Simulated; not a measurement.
# Te3Mo2S: properties of a relaxed candidate

The task, for Te3Mo2S: see whether it has a gap, which orbitals make up the states near it and how charge is shared, tighten the relaxation and compute its phonons.

Program: an electronic-structure code. Level of theory: DFT PBE, scalar-relativistic, plane waves, PAW. These are calculated values, not measurements.

**1. The starting structure**

The structure is trigonal, space group P3m1 (No. 156). Conventional cell: a = 3.454 Å, b = 3.454 Å, c = 39.700 Å, α = 90.00°, β = 90.00°, γ = 120.00°. Te (site symmetry 3m) is surrounded by 3 Mo at 2.72 Å. Mo (site symmetry 3m) has 6 Te at 2.72 Å as nearest neighbours. Only part of the 12 independent sites is listed.

Structure file:

```cif
data_structure
_symmetry_space_group_name_H-M 'P3m1'
_symmetry_Int_Tables_number 156
_cell_length_a 3.4540
_cell_length_b 3.4540
_cell_length_c 39.7004
_cell_angle_alpha 90.000
_cell_angle_beta 90.000
_cell_angle_gamma 120.000
_cell_volume 410.17
loop_
_atom_site_label
_atom_site_type_symbol
_atom_site_symmetry_multiplicity
_atom_site_Wyckoff_symbol
_atom_site_fract_x
_atom_site_fract_y
_atom_site_fract_z
_atom_site_occupancy
Te1 Te 1 b 0.33333 0.66667 0.70825 1
Te2 Te 1 c 0.66667 0.33333 0.04915 1
Te3 Te 1 c 0.66667 0.33333 0.41821 1
Te4 Te 1 c 0.66667 0.33333 0.14228 1
Te5 Te 1 c 0.66667 0.33333 0.51135 1
Te6 Te 1 b 0.33333 0.66667 0.61517 1
Mo1 Mo 1 b 0.33333 0.66667 0.09569 1
Mo2 Mo 1 b 0.33333 0.66667 0.46480 1
Mo3 Mo 1 c 0.66667 0.33333 0.28071 1
Mo4 Mo 1 c 0.66667 0.33333 0.66173 1
S1 S 1 b 0.33333 0.66667 0.31806 1
S2 S 1 b 0.33333 0.66667 0.24335 1
```

At a tolerance of 0.05 Å it has space group P3m1 (No. 156); it has 34.18 Å³/atom, an uncorrected energy of -0.36 eV/atom over the elements.

**2. Bands, states and charges**

input.yaml reads:

```yaml
crystal:
  lattice:
    - [3.4539918619, 0.0, 0.0]
    - [-1.7269959309, 2.9912446969, 0.0]
    - [0.0, 0.0, 39.7003877324]
  atoms:
    - { symbol: Te, position: [0.3333333333, 0.6666666667, 0.7082477708] }
    - { symbol: Te, position: [0.6666666667, 0.3333333333, 0.0491537257] }
    - { symbol: Te, position: [0.6666666667, 0.3333333333, 0.4182078446] }
    - { symbol: Te, position: [0.6666666667, 0.3333333333, 0.1422842224] }
    - { symbol: Te, position: [0.6666666667, 0.3333333333, 0.5113486542] }
    - { symbol: Te, position: [0.3333333333, 0.6666666667, 0.6151661386] }
    - { symbol: Mo, position: [0.3333333333, 0.6666666667, 0.0956868492] }
    - { symbol: Mo, position: [0.3333333333, 0.6666666667, 0.4648003648] }
    - { symbol: Mo, position: [0.6666666667, 0.3333333333, 0.2807084469] }
    - { symbol: Mo, position: [0.6666666667, 0.3333333333, 0.661726106] }
    - { symbol: S, position: [0.3333333333, 0.6666666667, 0.3180628555] }
    - { symbol: S, position: [0.3333333333, 0.6666666667, 0.2433549913] }
basis:
  ecutwfc: 420
kpoints:
  mp_grid: { grid: [12, 12, 1] }
  band_path:
    path:
      - [[0.0, 0.0, 0.0], [0.5, 0.0, 0.0], [0.33333333, 0.33333333, 0.0], [0.0, 0.0, 0.0], [0.0, 0.0, 0.5], [0.5, 0.0, 0.5], [0.33333333, 0.33333333, 0.5], [0.0, 0.0, 0.5]]
      - [[0.5, 0.0, 0.5], [0.5, 0.0, 0.0]]
      - [[0.33333333, 0.33333333, 0.5], [0.33333333, 0.33333333, 0.0]]
    npoints: 10
hamiltonian:
  xc: pbe
scf:
  occupations: { method: gaussian, width: 0.1 }
  n_extra_bands: 30
output:
  forces: true
  stress: true
  eigenvalues: true
  populations: true
  dos: { projected: true, de: 0.02, nscf_kmesh: { grid: [15, 15, 2] } }
  bader: false
```

Launch:

```console
$ dft run input.yaml --threads 4 --pin off --max-ram 8192MiB --backend cpu --events-out ev --progress --plain --runs-dir out
```

What it wrote:

```text
Warning: RAYON_NUM_THREADS=4 ignored (pool sized by the plan → 4); use --threads N
scf.n_extra_bands = 30 over 82 filled bands (N_el = 164.0): the run solves 112 bands
Engine: dft, x86_64-unknown-linux-gnu
Pseudopotentials: kind: paw
Pseudopotential: Te, paw, valence charge 16, recommended cutoff 420 eV (normal), Te.paw
Pseudopotential: Mo, paw, valence charge 14, recommended cutoff 420 eV (normal), Mo.paw
Pseudopotential: S, paw, valence charge 6, recommended cutoff 420 eV (normal), S.paw
Functional definition: PBE
  parameter kappa = 0.804
  parameter beta = 0.06672455060314922
  exchange = pbe_x(kappa = kappa, mu = beta*pi^2/3)
  correlation = pbe_c(beta = beta)
Crystal: 12 atoms, lattice volume = 410.174 Å³
Basis set: ecut = 420 eV, 7933 PW (Γ), exchange–correlation on 48×48×540 points (8 copies of the dense FFT grid, shifted against one another)
Bands: 112, of which v1, the nominal top of the filled ones, is band 82 counted from 1 (81 counted from 0)
Symmetry: 6 space group operations
Space group: P3m1 (ITA 156), of the structure as read, at distance tolerance 7.4e-5 Å
k-points: 19 of 144 (time reversal used)
Non-local potential: Te, projectors of the file, l = 0: 2, l = 1: 2, l = 2: 2, l = 3: 2
Non-local potential: Mo, projectors of the file, l = 0: 3, l = 1: 2, l = 2: 2, l = 3: 1
Non-local potential: S, projectors of the file, l = 0: 2, l = 1: 2, l = 2: 2
PAW form: soft (Blöchl's): semilocal exchange-correlation on the pseudo side does not see the compensation charge
PAW one-centre angular grid: Te, 590 points (default); XC on 64 Gauss nodes
PAW one-centre angular grid: Mo, 590 points (default); XC on 64 Gauss nodes
PAW one-centre angular grid: S, 110 points (default); XC on 64 Gauss nodes
Initial density: superposition of atomic densities (neutral atoms: chi_scale 0, normalization atom), corrected by the library's trained network
Initial wavefunctions: pseudopotential atomic-orbital guess
Functional: x = pbe(κ = 0.804, μ = 0.2195149727645171), c = pbe(β = 0.06672455060314922)
SCF iter   1: F=—  HF=-63512.342662 eV  |F-HF|=—  |Δ(HF+E_count)|=         —  Δρ=4.58e-3  dr2=3.39e-1  ethr=1.77e-3  ⟨swp⟩=7.7  Hψ=9387  notcnv=0  defer=117
preconditioner: auto → LDOS  [metal: Δε(μ)=0.082 eV  Ē_g=8.983 eV  σ=0.100 eV  W_gap=0.43  n_scr=106 (ndim 8)  ℏωp=15.6 eV  f_vac=0.309  D(μ)=0.22/eV (n_scr^D=2)  β→1.0]
SCF iter   2: F=—  HF=-63512.773004 eV  |F-HF|=—  |Δ(HF+E_count)|=   4.30e-1  Δρ=9.84e-3  dr2=6.42e0  ethr=2.07e-4  ⟨swp⟩=2.9  Hψ=4069  notcnv=0  defer=437  recentre
SCF iter   3: F=—  HF=-63512.347301 eV  |F-HF|=—  |Δ(HF+E_count)|=   4.26e-1  Δρ=3.74e-3  dr2=3.76e-1  ethr=2.07e-4  ⟨swp⟩=3.4  Hψ=4137  notcnv=0  defer=338
SCF iter   4: F=—  HF=-63512.330678 eV  |F-HF|=—  |Δ(HF+E_count)|=   1.66e-2  Δρ=2.60e-3  dr2=1.92e-1  ethr=2.07e-4  ⟨swp⟩=1.4  Hψ=2440  notcnv=0  defer=157
SCF iter   5: F=—  HF=-63512.323903 eV  |F-HF|=—  |Δ(HF+E_count)|=   6.78e-3  Δρ=1.16e-3  dr2=2.95e-2  ethr=1.17e-4  ⟨swp⟩=2.0  Hψ=1998  notcnv=0  defer=157
SCF iter   6: F=—  HF=-63512.324511 eV  |F-HF|=—  |Δ(HF+E_count)|=   6.09e-4  Δρ=1.23e-3  dr2=1.07e-1  ethr=1.80e-5  ⟨swp⟩=2.0  Hψ=2666  notcnv=0  defer=298  recentre
SCF iter   7: F=—  HF=-63512.322333 eV  |F-HF|=—  |Δ(HF+E_count)|=   2.18e-3  Δρ=7.41e-4  dr2=1.76e-2  ethr=1.80e-5  ⟨swp⟩=2.0  Hψ=2149  notcnv=0  defer=298
SCF iter   8: F=—  HF=-63512.321188 eV  |F-HF|=—  |Δ(HF+E_count)|=   1.15e-3  Δρ=4.37e-4  dr2=2.79e-3  ethr=1.08e-5  ⟨swp⟩=1.1  Hψ=1850  notcnv=0  defer=282
SCF iter   9: F=—  HF=-63512.321397 eV  |F-HF|=—  |Δ(HF+E_count)|=   2.09e-4  Δρ=2.01e-4  dr2=5.28e-3  ethr=1.70e-6  ⟨swp⟩=1.8  Hψ=2531  notcnv=0  defer=274
SCF iter  10: F=—  HF=-63512.321307 eV  |F-HF|=—  |Δ(HF+E_count)|=   8.94e-5  Δρ=2.02e-4  dr2=9.26e-4  ethr=1.70e-6  ⟨swp⟩=2.0  Hψ=1878  notcnv=0  defer=274
SCF iter  11: F=—  HF=-63512.321292 eV  |F-HF|=—  |Δ(HF+E_count)|=   1.50e-5  Δρ=9.03e-5  dr2=9.80e-4  ethr=5.64e-7  ⟨swp⟩=2.0  Hψ=2170  notcnv=0  defer=274
SCF iter  12: F=—  HF=-63512.321288 eV  |F-HF|=—  |Δ(HF+E_count)|=   4.44e-6  Δρ=7.63e-5  dr2=6.55e-4  ethr=5.64e-7  ⟨swp⟩=1.1  Hψ=1679  notcnv=0  defer=274
SCF iter  13: F=—  HF=-63512.321282 eV  |F-HF|=—  |Δ(HF+E_count)|=   6.20e-6  Δρ=5.81e-5  dr2=6.18e-4  ethr=4.00e-7  ⟨swp⟩=1.2  Hψ=1684  notcnv=0  defer=274
SCF iter  14: F=—  HF=-63512.321268 eV  |F-HF|=—  |Δ(HF+E_count)|=   1.39e-5  Δρ=2.93e-5  dr2=1.35e-4  ethr=3.77e-7  ⟨swp⟩=1.1  Hψ=1694  notcnv=0  defer=274
SCF iter  15: F=—  HF=-63512.321258 eV  |F-HF|=—  |Δ(HF+E_count)|=   9.31e-6  Δρ=7.44e-6  dr2=5.12e-6  ethr=8.25e-8  ⟨swp⟩=1.7  Hψ=1816  notcnv=0  defer=274
SCF iter  16: F=—  HF=-63512.321005 eV  |F-HF|=—  |Δ(HF+E_count)|=   2.54e-4  Δρ=3.22e-6  dr2=1.14e-7  ethr=3.12e-9  ⟨swp⟩=2.0  Hψ=2105  notcnv=0  defer=275
SCF iter  17: F=-63512.321005 eV  HF=-63512.321005 eV  |F-HF|=2.51e-8  |Δ(HF+E_count)|=   7.02e-9  Δρ=2.21e-6  dr2=1.38e-8  ethr=6.10e-11  ⟨swp⟩=15.3  Hψ=11444  notcnv=0
SCF 1 converged in 17 iterations: F = -63512.321005 eV  dr2 = 1.38e-8
NSCF: frozen V_eff on 93 k-points
NSCF: frozen V_eff on 54 k-points
SCF converged after 17 iterations
Free energy (F): -63512.321005 eV
Harris-Foulkes:  -63512.321005 eV  (|F-HF|=2.51e-8)
Internal energy: -63512.315592 eV  (E = F + TS)
E sigma→0 (E₀):  -63512.318298 eV
Entropy (-TS):   -0.005413 eV (-0.451 meV/atom)
Fermi energy:    6.743357 eV
--- Per-component energies (eV) ---
  E_band       = -2762.164345
  E_kinetic    = 3062.340011
  E_local      = -102048.962619  (includes V_loc(G=0)·N_el)
  E_nonlocal   = -1230.109267
  E_hartree    = 51019.498313
  E_xc         = -1673.962384
  E_vxc        = -1715.951043  (∫ρ·V_xc dr)
  E_paw        = -41982.070981  (= ΣΔE_a)
  E_vpaw       = -2868.487872  (= ΣTr[D̂ρ^β])
  E_aug_tail   = -0.000898  (compensation charges beyond the density's cutoff)
  E_ewald      = 29340.952233
  E_smearing   = -0.005413  (= −TS)
  E_closure    = 0.000000  (closes the sum)
  Σ components = -63512.321005   (vs F -63512.321005, Δ=0.00e0)
--- Forces (eV/Å), atoms counted from 1 ---
  atom   1  Te     0.00000000     0.00000000    -0.00043807
  atom   2  Te    -0.00000000    -0.00000000     0.00196971
  atom   3  Te     0.00000000    -0.00000000     0.00335557
  atom   4  Te    -0.00000000    -0.00000000    -0.00306365
  atom   5  Te     0.00000000    -0.00000000    -0.00080775
  atom   6  Te     0.00000000     0.00000000     0.00060792
  atom   7  Mo     0.00000000     0.00000000     0.00257266
  atom   8  Mo     0.00000000     0.00000000    -0.00278695
  atom   9  Mo     0.00000000     0.00000000    -0.00014118
  atom  10  Mo    -0.00000000    -0.00000000    -0.00042987
  atom  11  S      0.00000000     0.00000000     0.00206124
  atom  12  S      0.00000000     0.00000000    -0.00288897
  max |Σ_I F_I| component: 1.06e-5 eV/Å
--- Stress (GPa, compression-positive) ---
       -0.001686      -0.000000      -0.000000
       -0.000000      -0.001686       0.000000
       -0.000000       0.000000      -0.011166
  P = ⅓ Tr σ = -0.0048 GPa (-0.048 kbar)
--- Band table (eV; the first three rows and the last of 19) ---
  k-point 0: bands = ["-55.2325", "-54.0000", "-53.9386", "-53.9325", "-29.9451", "-29.9451", "-29.9362", "-29.9362", "-29.8878", "-29.8878", "-29.8781", "-29.8781", "-29.8706", "-29.8706", "-29.8652", "-29.8652", "-29.8607", "-29.8607", "-29.8590", "-29.8590", "-29.8494", "-29.8425", "-29.8137", "-29.8137", "-29.8024", "-29.8024", "-29.7938", "-29.7887", "-29.7887", "-29.7825", "-29.7825", "-29.7817", "-29.7692", "-29.7631", "-29.2563", "-29.2563", "-29.2135", "-28.1993", "-28.1351", "-28.1287", "-27.9887", "-27.9887", "-27.9281", "-27.9281", "-27.9221", "-27.9221", "-7.6763", "-6.2644", "-6.2184", "-6.1371", "-6.1304", "-5.3604", "-5.2704", "-5.2658", "0.8479", "1.3667", "1.5673", "1.6499", "2.8608", "2.8608", "3.9569", "3.9569", "4.1844", "4.4653", "4.8038", "5.1616", "5.1616", "5.1888", "5.2272", "5.2272", "5.2331", "5.2331", "5.8140", "5.9310", "5.9310", "5.9922", "5.9978", "5.9978", "6.0040", "6.0040", "6.1529", "6.5884", "8.0742", "8.0742", "8.4788", "8.4788", "9.9814", "9.9814", "10.0489", "10.0489", "10.0571", "10.0571", "10.2299", "10.2299", "10.3008", "10.3008", "10.3056", "10.3056", "10.6941", "10.7701", "10.9547", "12.0936", "12.3829", "12.8048", "13.1247", "13.5089", "13.5716", "13.6484", "13.9770", "14.1397", "15.1559", "15.2554"]
  k-point 1: bands = ["-55.2316", "-53.9992", "-53.9378", "-53.9317", "-29.9446", "-29.9432", "-29.9372", "-29.9344", "-29.8878", "-29.8859", "-29.8780", "-29.8762", "-29.8712", "-29.8711", "-29.8657", "-29.8634", "-29.8629", "-29.8609", "-29.8596", "-29.8572", "-29.8486", "-29.8416", "-29.8147", "-29.8141", "-29.8034", "-29.8029", "-29.7932", "-29.7901", "-29.7891", "-29.7844", "-29.7828", "-29.7807", "-29.7684", "-29.7622", "-29.2671", "-29.2588", "-29.2115", "-28.1942", "-28.1300", "-28.1236", "-27.9997", "-27.9908", "-27.9391", "-27.9332", "-27.9302", "-27.9243", "-7.6061", "-6.2382", "-6.1144", "-6.0329", "-6.0283", "-5.2841", "-5.1946", "-5.1904", "0.9309", "1.4815", "1.6816", "1.7639", "2.6994", "2.9397", "3.6925", "3.8394", "4.1534", "4.4375", "4.6852", "4.9366", "5.0025", "5.0076", "5.1583", "5.2486", "5.3142", "5.3201", "5.7967", "5.7972", "5.8642", "5.8704", "5.9297", "5.9516", "6.0027", "6.0903", "6.1899", "6.4547", "7.9873", "8.2255", "8.3674", "8.3787", "9.5343", "9.5987", "9.6066", "9.6124", "9.6869", "9.6993", "9.9945", "10.0404", "10.0760", "10.0812", "10.1205", "10.1245", "10.9083", "11.0800", "11.1271", "12.2866", "12.5594", "12.9944", "13.3616", "13.8493", "13.9298", "13.9990", "14.1244", "14.3840", "15.3403", "15.5053"]
  k-point 2: bands = ["-55.2294", "-53.9971", "-53.9356", "-53.9295", "-29.9433", "-29.9402", "-29.9380", "-29.9297", "-29.8881", "-29.8808", "-29.8782", "-29.8729", "-29.8724", "-29.8710", "-29.8687", "-29.8669", "-29.8613", "-29.8610", "-29.8585", "-29.8523", "-29.8465", "-29.8390", "-29.8177", "-29.8154", "-29.8062", "-29.8043", "-29.7951", "-29.7901", "-29.7899", "-29.7887", "-29.7835", "-29.7784", "-29.7660", "-29.7598", "-29.2966", "-29.2656", "-29.2060", "-28.1802", "-28.1161", "-28.1097", "-28.0297", "-27.9967", "-27.9690", "-27.9631", "-27.9361", "-27.9301", "-7.4088", "-6.1706", "-5.8097", "-5.7290", "-5.7255", "-5.0617", "-4.9737", "-4.9707", "1.1383", "1.8016", "1.9979", "2.0773", "2.3340", "3.1629", "3.2416", "3.5555", "3.9490", "4.1782", "4.3006", "4.3370", "4.3969", "4.3985", "5.1297", "5.4672", "5.4938", "5.5338", "5.5397", "5.5611", "5.5671", "5.6605", "5.8202", "5.8331", "5.8934", "5.9994", "6.0647", "6.0957", "7.9685", "8.1279", "8.1748", "8.5946", "8.5994", "8.7130", "8.7473", "8.9419", "9.0279", "9.0568", "9.4779", "9.5567", "9.5589", "10.1786", "10.2588", "10.2594", "11.2475", "11.4392", "11.9820", "12.5627", "12.8244", "13.2505", "13.6240", "14.1629", "14.4081", "14.5340", "14.5811", "14.8438", "14.8751", "14.9410"]
  k-point 18: bands = ["-55.2188", "-53.9867", "-53.9252", "-53.9191", "-29.9478", "-29.9247", "-29.9217", "-29.9209", "-29.8920", "-29.8869", "-29.8832", "-29.8777", "-29.8691", "-29.8680", "-29.8672", "-29.8592", "-29.8546", "-29.8484", "-29.8476", "-29.8423", "-29.8400", "-29.8317", "-29.8269", "-29.8237", "-29.8214", "-29.8133", "-29.7991", "-29.7972", "-29.7921", "-29.7905", "-29.7824", "-29.7707", "-29.7555", "-29.7490", "-29.3792", "-29.3552", "-29.1798", "-28.1179", "-28.1149", "-28.0779", "-28.0571", "-28.0512", "-28.0509", "-28.0444", "-28.0173", "-28.0113", "-6.3333", "-5.7937", "-3.6008", "-3.5343", "-3.5256", "-3.4920", "-3.4223", "-3.4145", "1.1781", "1.7941", "1.9407", "2.0152", "2.0201", "2.0738", "2.1321", "2.1478", "2.2286", "2.3762", "2.6632", "2.7456", "2.7468", "3.3983", "3.4359", "3.4920", "3.5293", "3.7410", "3.8056", "3.8201", "4.3220", "4.7236", "4.7954", "4.8086", "5.6009", "6.6195", "6.6306", "6.7092", "6.7108", "7.9687", "8.0332", "8.0407", "8.2235", "8.3714", "8.4335", "8.6349", "9.1447", "9.2860", "9.3436", "9.3708", "9.5602", "10.8150", "10.8557", "10.9436", "11.6341", "11.7848", "11.8037", "11.8802", "11.8856", "12.0946", "12.6105", "13.4537", "13.9329", "13.9493", "14.1047", "14.6880", "14.8573", "15.0830"]
--- Löwdin populations: 12 sites ---
  site symbol       q [e]
     0     Te     15.8683
     1     Te     15.8696
     2     Te     15.8512
     3     Te     15.8522
     4     Te     15.8727
     5     Te     15.8687
     6     Mo     14.0598
     7     Mo     14.0599
     8     Mo     13.5618
     9     Mo     14.0610
    10      S      6.1433
    11      S      6.1428
  spilling = 0.004808 (of n_electrons = 164.000000)
```

It took 3.8 min on 4 threads of AMD EPYC 7R43 (Zen 3), shared host; peak memory 2.9 GiB.

By site:

| atom | Löwdin electrons |
| --- | --- |
| Te1 | 15.87 |
| Te2 | 15.87 |
| Te3 | 15.85 |
| Te4 | 15.85 |
| Te5 | 15.87 |
| Te6 | 15.87 |
| Mo7 | 14.06 |
| Mo8 | 14.06 |
| Mo9 | 13.56 |
| Mo10 | 14.06 |
| S11 | 6.14 |
| S12 | 6.14 |

The Löwdin counts miss 0.79 of the 164 electrons, which the atomic orbitals do not span, so they are no charges.

From bands.tsv, the levels nearest the Fermi level at the path's corners, in eV from the Fermi level:

| point | band 79 | band 80 | band 81 | band 82 | band 83 | band 84 | band 85 | band 86 |
| --- | --- | --- | --- | --- | --- | --- | --- | --- |
| Γ | -0.74 | -0.74 | -0.59 | -0.15 | 1.33 | 1.33 | 1.74 | 1.74 |
| M | -0.86 | -0.18 | -0.10 | -0.10 | 0.58 | 0.89 | 1.52 | 1.58 |
| K | -1.14 | -0.12 | -0.11 | -0.03 | -0.03 | 1.23 | 1.29 | 1.30 |
| Γ | -0.74 | -0.74 | -0.59 | -0.15 | 1.33 | 1.33 | 1.74 | 1.74 |
| A | -0.74 | -0.74 | -0.59 | -0.15 | 1.33 | 1.33 | 1.74 | 1.74 |
| L | -0.86 | -0.18 | -0.10 | -0.10 | 0.58 | 0.89 | 1.52 | 1.58 |
| H | -1.14 | -0.12 | -0.11 | -0.03 | -0.03 | 1.23 | 1.29 | 1.30 |
| A | -0.74 | -0.74 | -0.59 | -0.15 | 1.33 | 1.33 | 1.74 | 1.74 |
| L | -0.86 | -0.18 | -0.10 | -0.10 | 0.58 | 0.89 | 1.52 | 1.58 |
| M | -0.86 | -0.18 | -0.10 | -0.10 | 0.58 | 0.89 | 1.52 | 1.58 |
| H | -1.14 | -0.12 | -0.11 | -0.03 | -0.03 | 1.23 | 1.29 | 1.30 |
| K | -1.14 | -0.12 | -0.11 | -0.03 | -0.03 | 1.23 | 1.29 | 1.30 |

States per cell in windows of 1 eV, from dos.tsv and pdos.tsv (zero at the Fermi level):

| from | to | total | Te 5p | Mo 4d | S 3p |
| --- | --- | --- | --- | --- | --- |
| -5 | -4 | 10.26 | 4.88 | 2.54 | 2.01 |
| -4 | -3 | 10.82 | 4.47 | 3.09 | 2.39 |
| -3 | -2 | 8.95 | 4.09 | 3.22 | 1.22 |
| -2 | -1 | 13.46 | 5.56 | 5.98 | 1.25 |
| -1 | 0 | 8.05 | 3.14 | 4.50 | 0.12 |
| 0 | 1 | 1.64 | 0.03 | 1.28 | 0.27 |
| 1 | 2 | 13.31 | 2.70 | 8.43 | 1.34 |
| 2 | 3 | 9.83 | 3.16 | 4.67 | 1.11 |
| 3 | 4 | 6.91 | 3.70 | 2.52 | 0.08 |
| 4 | 5 | 3.15 | 0.32 | 0.27 | 0.02 |
| 5 | 6 | 4.70 | 0.26 | 0.13 | 0.08 |

A further 112 or so states lie below the table's range.

(Part 1 of 3 ends here.)
